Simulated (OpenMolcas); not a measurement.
**Ho²⁺ among point charges: CASSCF levels and susceptibility**

How does a field of 6 point charges split the states of Ho²⁺, and what χT follows?

Method: state-averaged CASSCF, spin-orbit coupling by RASSI with atomic mean-field integrals. Code: OpenMolcas 26.06.

## (1) The system

| Item | Value |
| --- | --- |
| Species | Ho²⁺ (holmium, Z = 67, 65 electrons) |
| Basis | ANO-RCC-VDZP [7s6p4d2f1g], 68 functions |
| Scalar Hamiltonian | DKH2, point nucleus |
| Inactive shells | 1s 2s 2p 3s 3p 3d 4s 4p 4d 5s 5p |
| Active space | 11 electrons in 7 orbitals (4f) |
| Some configurations of this space | 4f¹¹ |
| Orbitals | optimised for the highest spin of each parity, averaged over all roots |

The outer shells:

4f11
```
4f [↑↓][↑↓][↑↓][↑↓][↑ ][↑ ][↑ ]
```

The ion sits among 6 point charges of -1 e arranged as an octahedron (Oh), 2.56 Å from the ion.

Each step is its own input file, run in one work folder so that later steps find the files of earlier ones. Labels, J, g values, rates, χT and fits are worked out afterwards by a script from the matrices that RASSI stores. The input lists half of the charges; inversion (Group=XYZ) makes the rest.

## (2) Basis and integrals

Input file a.inp:

```
&GATEWAY
Coord
1

Ho 0.0 0.0 0.0
Basis=ANO-RCC-VDZP
Group=XYZ
NoMove
AngMom=0.0 0.0 0.0
AMFI
XField
3 Angstrom 0
2.560000 0.000000 0.000000 -1.000000
0.000000 2.560000 0.000000 -1.000000
0.000000 0.000000 2.560000 -1.000000
&SEWARD
```

Launch:

```console
> OMP_NUM_THREADS=1 MOLCAS_MEM=2252 MOLCAS_PROJECT=a pymolcas a.inp > a.log
```

The program printed:

```text
Basis set label: HO.ANO-RCC...7S6P4D2F1G.

      Electronic valence basis set:
      ------------------
      Associated Effective Charge  67.000000 au
      Associated Actual Charge     67.000000 au
      Nuclear Model: Point charge

      Shell  nPrim  nBasis  Cartesian Spherical Contaminant
         s      25       7        X
         p      22       6        X
         d      15       4                 X
         f      11       2                 X
         g       4       1                 X
                  Relativistic Douglas-Kroll-Hess integrals:
                    - DKH order of Hamiltonian: 2
                    - DKH order of Properties : 0
                  Atomic mean-field integrals
```

## (3) Reference wave functions, quartets of odd parity, 35 roots

Input file a.inp:

```
&RASSCF
FileOrb=start.orb
Symmetry=2
Spin=4
nActEl=11 0 0
Inactive=15 12
Ras2=0 7
CIRoot=35 35 1
SDav=35
CIMx=300
Iter=120 100
PrWF=0.3
OrbListing=Nothing
MaxOrb=0
>>> COPY $Project.JobIph JOB001
```

Launch:

```console
> OMP_NUM_THREADS=1 MOLCAS_MEM=2252 MOLCAS_PROJECT=a pymolcas a.inp > a.log
```

start.orb holds the contracted functions of the basis, ordered by shell, or the orbitals of the step before.

The program printed:

```text
Wave function specifications:
      -----------------------------

      Number of closed shell electrons          54
      Number of electrons in active shells      11
      Max number of holes in RAS1 space          0
      Max nr of electrons in RAS3 space          0
      Number of inactive orbitals               27
      Number of active orbitals                  7
      Number of secondary orbitals              34
      Spin quantum number                      1.5
      State symmetry                             2
Orbital specifications:
      -----------------------

      Symmetry species                           1   2
                                                ag  au
      Frozen orbitals                            0   0
      Inactive orbitals                         15  12
      Active orbitals                            0   7
      RAS1 orbitals                              0   0
      RAS2 orbitals                              0   7
      RAS3 orbitals                              0   0
      Secondary orbitals                        21  13
      Deleted orbitals                           0   0
      Number of basis functions                 36  32
      Number of CSFs                            35
      Number of root(s) required                35
      Iter CI   SX   CI       RASSCF       Energy    max ROT     max BLB   max BLB  Level Ln srch  Step   QN
          iter iter root      energy       change     param      element    value   shift minimum  type update
 Nr of preliminary CI iterations:   1
      Total energies have been shifted. Add               -12000.00 au
        1   1    9    0  -606.64377200    0.00E+00   2.76E-02   14  27 2 -1.24E-01*  0.06   0.00    SX    NO
        2   1    8    0  -606.63822010    5.55E-03* -3.28E-02   16  29 2  1.50E-01*  0.00   0.00    SX    NO
        3   1    8    0  -606.62541415    1.28E-02*  4.14E-02   14  27 2 -1.90E-01*  0.12   0.00    SX    NO
        4   1    8    0  -606.60834190    1.71E-02* -5.08E-02   14  27 2  2.39E-01*  0.00   0.00    SX    NO
        5   1    9    0  -606.58331538    2.50E-02*  3.37E-02   14  27 2 -2.85E-01*  0.20   0.45    SX   YES
        6   1    8    0  -606.65519511   -7.19E-02*  6.22E-03   16  29 2  5.82E-02*  0.00   0.83    QN   YES
        7   1    7    0  -606.65819309   -3.00E-03*  6.25E-04   14  27 2 -6.25E-03*  0.00   0.91    QN   YES
        8   1    7    0  -606.65823165   -3.86E-05*  6.14E-05   10  23 1 -1.75E-04*  0.00   1.00    QN   YES
        9   1    6    0  -606.65823169   -4.44E-08* -1.02E-05   13  21 1  1.42E-05   0.00   1.04    QN   YES
       10   1    4    0  -606.65823169   -5.29E-10   6.08E-07   12  25 1  2.26E-06   0.00   0.99    QN   YES
      Convergence after 10 iterations
       11   1    4    0  -606.65823169    1.09E-11   6.08E-07   12  25 1  3.44E-07   0.00   0.99    QN   YES
      Natural orbitals and occupation numbers for root  1
      sym 2:   1.500485   1.795496   1.567683   1.500485   1.567683   1.567683   1.500485
      Natural orbitals and occupation numbers for root  2
      sym 2:   1.452882   1.952176   1.348787   1.570364   1.198995   1.810369   1.666427
      Natural orbitals and occupation numbers for root  3
      sym 2:   1.261783   1.847369   1.631665   1.439707   1.528341   1.499188   1.791946
::    RASSCF root number  1 Total energy: -12606.73526060
::    RASSCF root number  2 Total energy: -12606.73517856
::    RASSCF root number  3 Total energy: -12606.73517856
::    RASSCF root number  4 Total energy: -12606.73517856
::    RASSCF root number  5 Total energy: -12606.73511613
::    RASSCF root number  6 Total energy: -12606.73511613
::    RASSCF root number  7 Total energy: -12606.73511613
::    RASSCF root number  8 Total energy: -12606.73461304
::    RASSCF root number  9 Total energy: -12606.73461304
::    RASSCF root number 10 Total energy: -12606.73461222
::    RASSCF root number 11 Total energy: -12606.73461222
::    RASSCF root number 12 Total energy: -12606.73461222
::    RASSCF root number 13 Total energy: -12606.73461055
::    RASSCF root number 14 Total energy: -12606.65880425
::    RASSCF root number 15 Total energy: -12606.65836170
::    RASSCF root number 16 Total energy: -12606.65836170
::    RASSCF root number 17 Total energy: -12606.65836170
::    RASSCF root number 18 Total energy: -12606.65824985
::    RASSCF root number 19 Total energy: -12606.65791115
::    RASSCF root number 20 Total energy: -12606.65791115
::    RASSCF root number 21 Total energy: -12606.65791115
::    RASSCF root number 22 Total energy: -12606.61515854
::    RASSCF root number 23 Total energy: -12606.61476053
::    RASSCF root number 24 Total energy: -12606.61476053
::    RASSCF root number 25 Total energy: -12606.61476053
::    RASSCF root number 26 Total energy: -12606.61446607
::    RASSCF root number 27 Total energy: -12606.61446607
::    RASSCF root number 28 Total energy: -12606.61378084
::    RASSCF root number 29 Total energy: -12606.61378084
::    RASSCF root number 30 Total energy: -12606.61378084
```

## (4) Reference wave functions, doublets of odd parity, 112 roots

Input file a.inp:

```
&RASSCF
FileOrb=start.orb
Symmetry=2
Spin=2
nActEl=11 0 0
Inactive=15 12
Ras2=0 7
CIRoot=112 112 1
SDav=112
CIMx=300
Iter=120 100
PrWF=0.3
OrbListing=Nothing
MaxOrb=0
CIOnly
>>> COPY $Project.JobIph JOB002
```

Launch:

```console
> OMP_NUM_THREADS=1 MOLCAS_MEM=2252 MOLCAS_PROJECT=a pymolcas a.inp > a.log
```

The program printed:

```text
Wave function specifications:
      -----------------------------

      Number of closed shell electrons          54
      Number of electrons in active shells      11
      Max number of holes in RAS1 space          0
      Max nr of electrons in RAS3 space          0
      Number of inactive orbitals               27
      Number of active orbitals                  7
      Number of secondary orbitals              34
      Spin quantum number                      0.5
      State symmetry                             2
Orbital specifications:
      -----------------------

      Symmetry species                           1   2
                                                ag  au
      Frozen orbitals                            0   0
      Inactive orbitals                         15  12
      Active orbitals                            0   7
      RAS1 orbitals                              0   0
      RAS2 orbitals                              0   7
      RAS3 orbitals                              0   0
      Secondary orbitals                        21  13
      Deleted orbitals                           0   0
      Number of basis functions                 36  32
      Number of CSFs                           112
      Number of root(s) required               112
      Iter CI   SX   CI       RASSCF       Energy    max ROT     max BLB   max BLB  Level Ln srch  Step   QN
          iter iter root      energy       change     param      element    value   shift minimum  type update
 Nr of preliminary CI iterations:   1
        1   1    0    0-12606.54273989    0.00E+00   0.00E+00   13  26 2 -1.07E-02*  0.00   0.00    SX    NO
      Natural orbitals and occupation numbers for root  1
      sym 2:   1.584748   1.524347   1.598650   1.557904   1.594286   1.554091   1.585973
      Natural orbitals and occupation numbers for root  2
      sym 2:   1.588371   1.523574   1.594529   1.556744   1.593831   1.587679   1.555272
      Natural orbitals and occupation numbers for root  3
      sym 2:   1.601447   1.525340   1.584114   1.583334   1.552623   1.594137   1.559005
::    RASSCF root number  1 Total energy: -12606.65995319
::    RASSCF root number  2 Total energy: -12606.65995319
::    RASSCF root number  3 Total energy: -12606.65995319
::    RASSCF root number  4 Total energy: -12606.65989766
::    RASSCF root number  5 Total energy: -12606.65989766
::    RASSCF root number  6 Total energy: -12606.65989766
::    RASSCF root number  7 Total energy: -12606.65978359
::    RASSCF root number  8 Total energy: -12606.65978359
::    RASSCF root number  9 Total energy: -12606.65975865
::    RASSCF root number 10 Total energy: -12606.65975865
::    RASSCF root number 11 Total energy: -12606.65975865
::    RASSCF root number 12 Total energy: -12606.63504808
::    RASSCF root number 13 Total energy: -12606.63496860
::    RASSCF root number 14 Total energy: -12606.63496860
::    RASSCF root number 15 Total energy: -12606.63496860
::    RASSCF root number 16 Total energy: -12606.63492036
::    RASSCF root number 17 Total energy: -12606.63492036
::    RASSCF root number 18 Total energy: -12606.63471409
::    RASSCF root number 19 Total energy: -12606.63471409
::    RASSCF root number 20 Total energy: -12606.63471409
::    RASSCF root number 21 Total energy: -12606.62185316
::    RASSCF root number 22 Total energy: -12606.62185316
::    RASSCF root number 23 Total energy: -12606.62185316
::    RASSCF root number 24 Total energy: -12606.62172060
::    RASSCF root number 25 Total energy: -12606.62172060
::    RASSCF root number 26 Total energy: -12606.62164310
::    RASSCF root number 27 Total energy: -12606.62164310
::    RASSCF root number 28 Total energy: -12606.62164310
::    RASSCF root number 29 Total energy: -12606.62151042
::    RASSCF root number 30 Total energy: -12606.62108519
```

CIOnly: the orbitals of an earlier block are kept, and only the CI is solved.

[end of part 1 of 2]

Run time: the OpenMolcas run behind this took 30 s (wall time) on one thread (processor not recorded).
